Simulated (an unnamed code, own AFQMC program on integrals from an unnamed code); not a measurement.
**The phosphorus atom (quartet): quantum Monte Carlo beside coupled cluster, def2-TZVP**

How near does AFQMC come to the top of the ladder for the phosphorus atom (quartet)?

Computed with the unnamed code, Gaussian basis, and an in-house AFQMC program on its integrals; all values are calculated. Level: def2-TZVP, frozen cores.

The runs, in order: Full CI; PBE (unrestricted); r2SCAN (unrestricted); PBE0 (unrestricted); B3LYP (unrestricted); CCSD(T) on UHF; wB97M-V (unrestricted); B2PLYP (unrestricted); Full CI; Full CI (sextet); CCSDT(Q) on UHF; CCSDTQ on UHF; Phaseless AFQMC, CISD trial on UHF; Phaseless AFQMC, single-determinant trial on UHF; Free-projection AFQMC, CISD trial on UHF.

## Step 1: The atom

A free atom, in its lowest state of this spin that the program finds.

1 atom, charge 0, spin multiplicity 4.

## Step 2: Full CI

Contents of in.yaml:

```yaml
crystal:
  periodic: [false, false, false]
  atoms:
    - {symbol: P, position_ang: [0.000000, 0.000000, 0.000000]}
basis:
  gaussian: {orbitals: def2-TZVP}
magnetization: {spin_polarized: false, initial_magnetization: 3}
correlation: {method: fci, electrons: outside_noble_gas}
```

The run is started by

```sh
> dft run in.yaml --threads 1 --pin off --events-out ev --progress --plain --max-ram 15360MiB --backend cuda --devices 0, --max-vram 18GiB
```

The log of the run:

```text
Functional definition: HF
  name "HF"
  cite "Fock, Z. Phys. 61, 126 (1930) doi:10.1007/BF01340294"
  parent pbe
  exchange = exact_x
  correlation = 0
333 factors; integrals over basis functions are off by at most 4.4e-8 eV
mean field evaluation 1: about -9270.8523 eV, gradient 4.6e0 eV
mean field evaluation 2: about -9270.8523 eV, gradient 4.6e0 eV
mean field evaluation 4: about -9271.1733 eV, gradient 4.8e-1 eV
mean field evaluation 8: about -9271.1813 eV, gradient 3.6e-5 eV
mean field -9271.18135736 eV, -340.7096306505 hartree, gradient 2.5e-6 eV, S^2 3.750000; 0 other end points of the search recorded, 0 dependent functions left out
mean field evaluation 16: about -9271.1045 eV, gradient 3.3e0 eV
5 core orbitals not correlated: weight in the atoms' cores, before any rotation towards them, 1.000 or more for the frozen orbitals, at most 0.000 for the correlated occupied ones
reference -9271.18135736 eV, -340.7096306505 hartree; 4, 1 occupied and 28, 31 virtual orbitals, 333 factors
state -9274.02580242 eV, -340.8141620785 hartree
Total energy: -9274.02580242 eV, -340.8141620785 hartree
```

Wall time 4.6 s (1 × NVIDIA H100 80GB HBM3 with 1 thread of AMD EPYC 7R13 (Zen 3), shared host).

From the report: 144,626 determinants, symmetry Au.

## Step 3: PBE (unrestricted)

Contents of in.yaml:

```yaml
crystal:
  periodic: [false, false, false]
  atoms:
    - {symbol: P, position_ang: [0.000000, 0.000000, 0.000000]}
basis:
  gaussian: {orbitals: def2-TZVP}
magnetization: {spin_polarized: true, initial_magnetization: 3}
hamiltonian: {xc: {name: PBE}}
output: {orbitals: {seedname: orbitals}}
```

The run is started by

```sh
> dft run in.yaml --threads 1 --pin off --events-out ev --progress --plain --max-ram 5120MiB --backend cpu
```

The log of the run:

```text
Functional definition: PBE
  name "PBE"
  cite "Perdew, Burke & Ernzerhof, Phys. Rev. Lett. 77, 3865 (1996) doi:10.1103/PhysRevLett.77.3865"
  parent pbe
  parameter kappa = 0.804
  parameter beta = 0.06672455060314922
  exchange = pbe_x(kappa = kappa, mu = beta*pi^2/3)
  correlation = pbe_c(beta = beta)
270 factors; their error is unknown
mean field evaluation 1: about -9281.7679 eV, gradient 4.0e0 eV
mean field evaluation 2: about -9281.8417 eV, gradient 3.3e0 eV
mean field evaluation 4: about -9281.8871 eV, gradient 1.8e-2 eV
mean field evaluation 8: about -9281.8852 eV, gradient 2.8e-5 eV
mean field -9281.88524987 eV, -341.1029914449 hartree, gradient 2.8e-5 eV, S^2 3.750040; 0 other end points of the search recorded, 0 dependent functions left out
reference -9281.88527615 eV, -341.1029924107 hartree; 9, 6 occupied and 28, 31 virtual orbitals, 270 factors
Total energy: -9281.88527615 eV, -341.1029924107 hartree
```

Run time: 0.27 s. Hardware: 1 thread of AMD EPYC 7R13 (Zen 3), shared host.

From the report: ⟨S²⟩ of the determinant 3.750 (pure quartet: 3.75).

## Step 4: r2SCAN (unrestricted)

in.yaml: that of step 3 with these lines changed.

```diff
@@ -7,3 +7,2 @@
 magnetization: {spin_polarized: true, initial_magnetization: 3}
-hamiltonian: {xc: {name: PBE}}
-output: {orbitals: {seedname: orbitals}}
+hamiltonian: {xc: {name: r2SCAN}}
```

Same command.

The log of the run:

```text
Functional definition: r2SCAN
  name "r2SCAN"
  cite "Furness, Kaplan, Ning, Perdew & Sun, J. Phys. Chem. Lett. 11, 8208 (2020) doi:10.1021/acs.jpclett.0c02405"
  cite "Furness, Kaplan, Ning, Perdew & Sun, J. Phys. Chem. Lett. 11, 9248 (2020) doi:10.1021/acs.jpclett.0c03077"
  parent r2scan
  parameter k0 = 0.174
  parameter k1 = 0.065
  parameter a1 = 4.9479
  exchange = r2scan_x(k0 = k0, k1 = k1, a1 = a1)
  correlation = r2scan_c
270 factors; their error is unknown
mean field evaluation 1: about -9285.4804 eV, gradient 3.6e0 eV
mean field evaluation 2: about -9285.5437 eV, gradient 2.3e0 eV
mean field evaluation 4: about -9285.5594 eV, gradient 5.2e-2 eV
mean field evaluation 8: about -9285.5568 eV, gradient 5.2e-4 eV
mean field -9285.55677605 eV, -341.2379175433 hartree, gradient 4.7e-6 eV, S^2 3.750133; 0 other end points of the search recorded, 0 dependent functions left out
reference -9285.55678397 eV, -341.2379178346 hartree; 9, 6 occupied and 28, 31 virtual orbitals, 270 factors
Total energy: -9285.55678397 eV, -341.2379178346 hartree
```

It took 0.61 s on 1 thread of AMD EPYC 7R13 (Zen 3), shared host.

From the report: ⟨S²⟩ of the determinant 3.750 (pure quartet: 3.75).

## Step 5: PBE0 (unrestricted)

in.yaml: that of step 4 with these lines changed.

```diff
@@ -7,2 +7,3 @@
 magnetization: {spin_polarized: true, initial_magnetization: 3}
-hamiltonian: {xc: {name: r2SCAN}}
+hamiltonian: {xc: {name: PBE0}}
+output: {orbitals: {seedname: orbitals}}
```

Launched as before.

The log of the run:

```text
Functional definition: PBE0
  name "PBE0"
  cite "Adamo & Barone, J. Chem. Phys. 110, 6158 (1999) doi:10.1063/1.478522"
  cite "Perdew, Burke & Ernzerhof, Phys. Rev. Lett. 77, 3865 (1996) doi:10.1103/PhysRevLett.77.3865"
  parent pbe
  parameter a = 0.25
  parameter kappa = 0.804
  parameter beta = 0.06672455060314922
  exchange = (1 - a)*pbe_x(kappa = kappa, mu = beta*pi^2/3) + a*exact_x
  correlation = pbe_c(beta = beta)
282 factors; their error is unknown
mean field evaluation 1: about -9282.6887 eV, gradient 3.1e0 eV
mean field evaluation 2: about -9282.7393 eV, gradient 1.7e0 eV
mean field evaluation 4: about -9282.7471 eV, gradient 3.0e-2 eV
mean field evaluation 8: about -9282.7577 eV, gradient 1.4e-4 eV
mean field -9282.75766678 eV, -341.1350521749 hartree, gradient 2.9e-6 eV, S^2 3.750032; 0 other end points of the search recorded, 0 dependent functions left out
reference -9282.75768694 eV, -341.1350529160 hartree; 9, 6 occupied and 28, 31 virtual orbitals, 282 factors
Total energy: -9282.75768694 eV, -341.1350529160 hartree
```

Run time: 0.28 s. Hardware: 1 thread of AMD EPYC 7R13 (Zen 3), shared host.

From the report: ⟨S²⟩ of the determinant 3.750 (pure quartet: 3.75).

## Step 6: B3LYP (unrestricted)

in.yaml: that of step 5 with these lines changed.

```diff
@@ -7,3 +7,2 @@
 magnetization: {spin_polarized: true, initial_magnetization: 3}
-hamiltonian: {xc: {name: PBE0}}
-output: {orbitals: {seedname: orbitals}}
+hamiltonian: {xc: {name: B3LYP}}
```

The command is unchanged.

The log of the run:

```text
Functional definition: B3LYP
  name "B3LYP"
  cite "Stephens, Devlin, Chabalowski & Frisch, J. Phys. Chem. 98, 11623 (1994) doi:10.1021/j100096a001"
  cite "Becke, Phys. Rev. A 38, 3098 (1988) doi:10.1103/PhysRevA.38.3098"
  cite "Lee, Yang & Parr, Phys. Rev. B 37, 785 (1988) doi:10.1103/PhysRevB.37.785"
  cite "Vosko, Wilk & Nusair, Can. J. Phys. 58, 1200 (1980) doi:10.1139/p80-159"
  parameter a0 = 0.2
  parameter ax = 0.72
  parameter ac = 0.81
  exchange = (1 - a0 - ax)*slater_x + ax*b88_x + a0*exact_x
  correlation = (1 - ac)*vwn_rpa_c + ac*lyp_c
282 factors; their error is unknown
mean field evaluation 1: about -9286.6302 eV, gradient 3.6e0 eV
mean field evaluation 2: about -9286.6926 eV, gradient 2.4e0 eV
mean field evaluation 4: about -9286.7099 eV, gradient 2.6e-2 eV
mean field evaluation 8: about -9286.7177 eV, gradient 7.4e-5 eV
mean field -9286.71772014 eV, -341.2805814519 hartree, gradient 2.1e-6 eV, S^2 3.750213; 0 other end points of the search recorded, 0 dependent functions left out
reference -9286.71786669 eV, -341.2805868374 hartree; 9, 6 occupied and 28, 31 virtual orbitals, 282 factors
Total energy: -9286.71786669 eV, -341.2805868374 hartree
```

Wall time 0.36 s (1 thread of AMD EPYC 7R13 (Zen 3), shared host).

From the report: ⟨S²⟩ of the determinant 3.750 (pure quartet: 3.75).

## Step 7: CCSD(T) on UHF

in.yaml: that of step 6 with these lines changed.

```diff
@@ -7,2 +7,2 @@
 magnetization: {spin_polarized: true, initial_magnetization: 3}
-hamiltonian: {xc: {name: B3LYP}}
+correlation: {method: ccsd_t, electrons: outside_noble_gas, hamiltonian_folder: ham}
```

The run is started by

```sh
> dft run in.yaml --threads 1 --pin off --events-out ev --progress --plain --max-ram 15360MiB --backend cuda --devices 0, --max-vram 18GiB
```

The log of the run:

```text
Functional definition: HF
  name "HF"
  cite "Fock, Z. Phys. 61, 126 (1930) doi:10.1007/BF01340294"
  parent pbe
  exchange = exact_x
  correlation = 0
208 factors; integrals over basis functions are off by at most 2.2e-4 eV
mean field evaluation 1: about -9271.0876 eV, gradient 3.3e0 eV
mean field evaluation 2: about -9271.1050 eV, gradient 3.3e0 eV
mean field evaluation 4: about -9271.1874 eV, gradient 1.7e-1 eV
mean field evaluation 8: about -9271.1877 eV, gradient 4.4e-7 eV
mean field evaluation 16: about -9271.1877 eV, gradient 2.6e-6 eV
mean field -9271.18766868 eV, -340.7098625871 hartree, gradient 2.6e-6 eV, S^2 3.750121; 0 other end points of the search recorded, 0 dependent functions left out
5 core orbitals not correlated: weight in the atoms' cores, before any rotation towards them, 1.000 or more for the frozen orbitals, at most 0.000 for the correlated occupied ones
reference -9271.18766868 eV, -340.7098625871 hartree; 4, 1 occupied and 28, 31 virtual orbitals, 208 factors
second order -2.21455481 eV of doubles, -0.00000000 eV of singles
cycle   1  -2.60333003 eV  change   -3.9e-1 eV  update   4.4e-2
cycle   2  -2.70949342 eV  change   -1.1e-1 eV  update   1.3e-2
cycle   3  -2.71487873 eV  change   -5.4e-3 eV  update   2.4e-3
cycle   4  -2.71492323 eV  change   -4.4e-5 eV  update   4.0e-4
cycle   5  -2.71477912 eV  change    1.4e-4 eV  update   4.3e-5
cycle   6  -2.71481809 eV  change   -3.9e-5 eV  update   1.3e-5
cycle   7  -2.71480775 eV  change    1.0e-5 eV  update   3.0e-6
cycle   8  -2.71480847 eV  change   -7.2e-7 eV  update   3.5e-7
perturbative correction -0.10227816 eV, -0.0037586530 hartree
Total energy: -9274.00475531 eV, -340.8133886113 hartree
```

It took 1.6 s on 1 × NVIDIA H100 80GB HBM3 with 1 thread of AMD EPYC 7R13 (Zen 3), shared host.

From the report: ⟨S²⟩ of the determinant 3.750 (pure quartet: 3.75); correlation -2.8171 eV; T1 0.004; largest double amplitude 0.06.

This run also writes the integrals to the folder ham.

## Step 8: wB97M-V (unrestricted)

Contents of in.yaml:

```yaml
crystal:
  periodic: [false, false, false]
  atoms:
    - {symbol: P, position_ang: [0.000000, 0.000000, 0.000000]}
basis:
  gaussian: {orbitals: def2-TZVP}
magnetization: {spin_polarized: true, initial_magnetization: 3}
hamiltonian: {xc: {name: wB97M-V}}
output: {orbitals: {seedname: orbitals}}
```

The run is started by

```sh
> dft run in.yaml --threads 1 --pin off --events-out ev --progress --plain --max-ram 5120MiB --backend cpu
```

The log of the run:

```text
Functional definition: wB97M-V
  name "wB97M-V"
  cite "Mardirossian & Head-Gordon, J. Chem. Phys. 144, 214110 (2016) doi:10.1063/1.4952647"
  cite "Becke, J. Chem. Phys. 107, 8554 (1997) doi:10.1063/1.475007"
  cite "Vydrov & Van Voorhis, J. Chem. Phys. 133, 244103 (2010) doi:10.1063/1.3521275"
  # Of w^i u^j: cxij and so on, Table III.
  parameter omega = 0.3/bohr
  parameter cx = 0.15
  parameter cx01 = 1.007
  parameter cx10 = 0.259
  parameter css00 = 0.443
  parameter css04 = -1.437
  parameter css10 = -4.535
  parameter css20 = -3.390
  parameter css43 = 4.278
  parameter cos00 = 1.000
  parameter cos10 = 1.358
  parameter cos20 = 2.924
  parameter cos21 = -8.812
  parameter cos60 = -1.390
  parameter cos61 = 9.142
  parameter b = 6.0
  parameter c = 0.01
  gx(w, u) = 1 - cx + cx01*u + cx10*w
  gss(w, u) = css00 + css04*u^4 + css10*w + css20*w^2 + css43*w^4*u^3
  gos(w, u) = cos00 + cos10*w + (cos20 + cos21*u)*w^2 + (cos60 + cos61*u)*w^6
  exchange = spin_sum(e_x_unif_sr(omega)*gx(b97_w, b97_u_x)) + cx*exact_x_sr(omega) + exact_x_lr(omega)
  correlation = spin_sum(e_c_pw_mod_same_spin*gss(b97_w, b97_u_same))
      + integral(e_c_pw_mod_opposite_spin*gos(b97_w_opposite, b97_u_opposite)) + vv10(b, c)
270 factors; their error is unknown
45 factors; integrals over basis functions are off by at most 1.2e-4 eV
mean field evaluation 1: about -9285.6173 eV, gradient 2.2e0 eV
mean field evaluation 2: about -9285.6456 eV, gradient 6.9e-1 eV
mean field evaluation 4: about -9285.6473 eV, gradient 2.5e-2 eV
mean field evaluation 8: about -9285.6522 eV, gradient 5.5e-4 eV
mean field -9285.65216166 eV, -341.2414229001 hartree, gradient 3.2e-5 eV, S^2 3.750038; 0 other end points of the search recorded, 0 dependent functions left out
reference -9285.65218393 eV, -341.2414237184 hartree; 9, 6 occupied and 28, 31 virtual orbitals, 270 factors
Total energy: -9285.65218393 eV, -341.2414237184 hartree
```

Run time: 0.73 s. Hardware: 1 thread of AMD EPYC 7R13 (Zen 3), shared host.

From the report: ⟨S²⟩ of the determinant 3.750 (pure quartet: 3.75).

## Step 9: B2PLYP (unrestricted)

in.yaml: that of step 8 with these lines changed.

```diff
@@ -7,3 +7,3 @@
 magnetization: {spin_polarized: true, initial_magnetization: 3}
-hamiltonian: {xc: {name: wB97M-V}}
-output: {orbitals: {seedname: orbitals}}
+hamiltonian: {xc: {name: B2PLYP}}
+correlation: {electrons: outside_noble_gas}
```

Same command.

The log of the run:

```text
Functional definition: B2PLYP
  name "B2PLYP"
  cite "Grimme, J. Chem. Phys. 124, 034108 (2006) doi:10.1063/1.2148954"
  cite "Becke, Phys. Rev. A 38, 3098 (1988) doi:10.1103/PhysRevA.38.3098"
  cite "Lee, Yang & Parr, Phys. Rev. B 37, 785 (1988) doi:10.1103/PhysRevB.37.785"
  parameter a = 0.53
  parameter c = 0.27
  exchange = (1 - a)*b88_x + a*exact_x
  correlation = (1 - c)*lyp_c + c*(mp2_os + mp2_ss)
208 factors; integrals over basis functions are off by at most 2.2e-4 eV
mean field evaluation 1: about -9282.1742 eV, gradient 2.8e0 eV
mean field evaluation 2: about -9282.1881 eV, gradient 2.8e0 eV
mean field evaluation 4: about -9282.2284 eV, gradient 2.0e-1 eV
mean field evaluation 8: about -9282.2288 eV, gradient 4.1e-4 eV
mean field -9282.22880682 eV, -341.1156169300 hartree, gradient 1.0e-6 eV, S^2 3.750174; 0 other end points of the search recorded, 0 dependent functions left out
5 core orbitals not correlated: weight in the atoms' cores, before any rotation towards them, 1.000 or more for the frozen orbitals, at most 0.000 for the correlated occupied ones
reference -9282.22890063 eV, -341.1156203773 hartree; 4, 1 occupied and 28, 31 virtual orbitals, 208 factors
second order -2.75824173 eV of doubles, -0.00000000 eV of singles
Total energy: -9282.97362589 eV, -341.1429885261 hartree
```

Run time: 0.33 s. Hardware: 1 thread of AMD EPYC 7R13 (Zen 3), shared host.

From the report: ⟨S²⟩ of the determinant 3.750 (pure quartet: 3.75).

## Step 10: Full CI

Contents of in.yaml:

```yaml
hamiltonian:
  integrals:
    folder: ../ham
correlation: {method: fci}
```

The run is started by

```sh
> dft run in.yaml --threads 1 --pin off --events-out ev --progress --plain --max-ram 15360MiB --backend cuda --devices 0, --max-vram 18GiB
```

The log of the run:

```text
Functional definition: HF
  name "HF"
  cite "Fock, Z. Phys. 61, 126 (1930) doi:10.1007/BF01340294"
  parent pbe
  exchange = exact_x
  correlation = 0
reference -9271.18766868 eV, -340.7098625871 hartree; 4, 1 occupied and 28, 31 virtual orbitals, 208 factors
state -9274.03032176 eV, -340.8143281611 hartree
Total energy: -9274.03032176 eV, -340.8143281611 hartree
```

Wall time 4.4 s (1 × NVIDIA H100 80GB HBM3 with 1 thread of AMD EPYC 7R13 (Zen 3), shared host).

From the report: 144,626 determinants.

## Step 11: Full CI (sextet)

Contents of in.yaml:

```yaml
crystal:
  periodic: [false, false, false]
  atoms:
    - {symbol: P, position_ang: [0.000000, 0.000000, 0.000000]}
basis:
  gaussian: {orbitals: def2-TZVP}
magnetization: {spin_polarized: false, initial_magnetization: 5}
correlation: {method: fci, electrons: outside_noble_gas}
```

Launched as before.

The log of the run:

```text
Functional definition: HF
  name "HF"
  cite "Fock, Z. Phys. 61, 126 (1930) doi:10.1007/BF01340294"
  parent pbe
  exchange = exact_x
  correlation = 0
333 factors; integrals over basis functions are off by at most 4.4e-8 eV
mean field evaluation 1: about -9253.5615 eV, gradient 1.3e1 eV
mean field evaluation 2: about -9253.9832 eV, gradient 1.3e1 eV
mean field evaluation 4: about -9255.4885 eV, gradient 4.1e-1 eV
mean field evaluation 8: about -9255.5031 eV, gradient 7.5e-6 eV
mean field evaluation 16: about -9255.5772 eV, gradient 7.1e-1 eV
mean field evaluation 32: about -9256.4524 eV, gradient 1.3e-2 eV
mean field evaluation 64: about -9256.4364 eV, gradient 9.3e-1 eV
mean field evaluation 96: about -9255.5031 eV, gradient 9.7e-3 eV
mean field evaluation 128: about -9256.4520 eV, gradient 6.8e-2 eV
mean field evaluation 160: about -9256.4517 eV, gradient 3.7e-1 eV
mean field evaluation 192: about -9256.4520 eV, gradient 1.0e-3 eV
mean field evaluation 224: about -9256.4473 eV, gradient 1.2e0 eV
mean field evaluation 256: about -9256.4520 eV, gradient 9.3e-7 eV
mean field -9256.45241010 eV, -340.1683518222 hartree, gradient 1.5e-9 eV, S^2 8.750000; 18 other end points of the search recorded, 0 dependent functions left out
mean field evaluation 288: about -9255.5960 eV, gradient 7.7e-1 eV
mean field evaluation 320: about -9256.4595 eV, gradient 3.4e-1 eV
mean field evaluation 352: about -9256.4603 eV, gradient 1.7e-3 eV
mean field evaluation 384: about -9256.4591 eV, gradient 4.3e-1 eV
mean field evaluation 416: about -9255.5098 eV, gradient 9.6e-1 eV
determinant -9256.45198373 eV, -340.1683361536 hartree, with singles and doubles -9257.35250468 eV, -340.2014296881 hartree
determinant -9255.50312877 eV, -340.1334663768 hartree, with singles and doubles -9256.51098769 eV, -340.1705045089 hartree
5 core orbitals not correlated: weight in the atoms' cores, before any rotation towards them, 1.000 or more for the frozen orbitals, at most 0.000 for the correlated occupied ones
reference -9256.45198373 eV, -340.1683361536 hartree; 5, 0 occupied and 27, 32 virtual orbitals, 333 factors
state -9257.38258114 eV, -340.2025349778 hartree
Total energy: -9257.38258114 eV, -340.2025349778 hartree
```

Run time: 7 s. Hardware: 1 × NVIDIA H100 80GB HBM3 with 1 thread of AMD EPYC 7R13 (Zen 3), shared host.

From the report: 25,134 determinants, symmetry B2u.

## Step 12: CCSDT(Q) on UHF

Contents of in.yaml:

```yaml
crystal:
  periodic: [false, false, false]
  atoms:
    - {symbol: P, position_ang: [0.000000, 0.000000, 0.000000]}
basis:
  gaussian: {orbitals: def2-TZVP}
magnetization: {spin_polarized: true, initial_magnetization: 3}
correlation: {method: ccsdt_q, electrons: outside_noble_gas}
```

Launched as before.

The log of the run:

```text
Functional definition: HF
  name "HF"
  cite "Fock, Z. Phys. 61, 126 (1930) doi:10.1007/BF01340294"
  parent pbe
  exchange = exact_x
  correlation = 0
333 factors; integrals over basis functions are off by at most 4.4e-8 eV
mean field evaluation 1: about -9271.0905 eV, gradient 3.3e0 eV
mean field evaluation 2: about -9271.1045 eV, gradient 3.3e0 eV
mean field evaluation 4: about -9271.1872 eV, gradient 1.8e-1 eV
mean field evaluation 8: about -9271.1877 eV, gradient 2.4e-7 eV
mean field evaluation 16: about -9271.1877 eV, gradient 1.7e-6 eV
mean field -9271.18766968 eV, -340.7098626240 hartree, gradient 1.7e-6 eV, S^2 3.750121; 0 other end points of the search recorded, 0 dependent functions left out
5 core orbitals not correlated: weight in the atoms' cores, before any rotation towards them, 1.000 or more for the frozen orbitals, at most 0.000 for the correlated occupied ones
reference -9271.18766968 eV, -340.7098626240 hartree; 4, 1 occupied and 28, 31 virtual orbitals, 333 factors
second order -2.21454578 eV of doubles, -0.00000000 eV of singles
cycle   1  -2.60331705 eV  change   -3.9e-1 eV  update   5.2e-2
cycle   2  -2.84534626 eV  change   -2.4e-1 eV  update   2.0e-2
cycle   3  -2.83545539 eV  change    9.9e-3 eV  update   2.4e-3
cycle   4  -2.83996276 eV  change   -4.5e-3 eV  update   1.0e-3
cycle   5  -2.83871359 eV  change    1.2e-3 eV  update   1.8e-4
cycle   6  -2.83880035 eV  change   -8.7e-5 eV  update   2.9e-5
cycle   7  -2.83877267 eV  change    2.8e-5 eV  update   8.5e-6
cycle   8  -2.83877550 eV  change   -2.8e-6 eV  update   2.0e-6
cycle   9  -2.83877716 eV  change   -1.7e-6 eV  update   4.0e-7
cycle  10  -2.83877716 eV  change  -6.4e-10 eV  update   6.9e-8
perturbative correction -0.00321710 eV, -0.0001182264 hartree
Total energy: -9274.02966394 eV, -340.8143039867 hartree
```

It took 2 s on 1 × NVIDIA H100 80GB HBM3 with 1 thread of AMD EPYC 7R13 (Zen 3), shared host.

From the report: ⟨S²⟩ of the determinant 3.750 (pure quartet: 3.75); correlation -2.8420 eV; T1 0.004; largest double amplitude 0.06.

(Continued in part 2 of 2.)
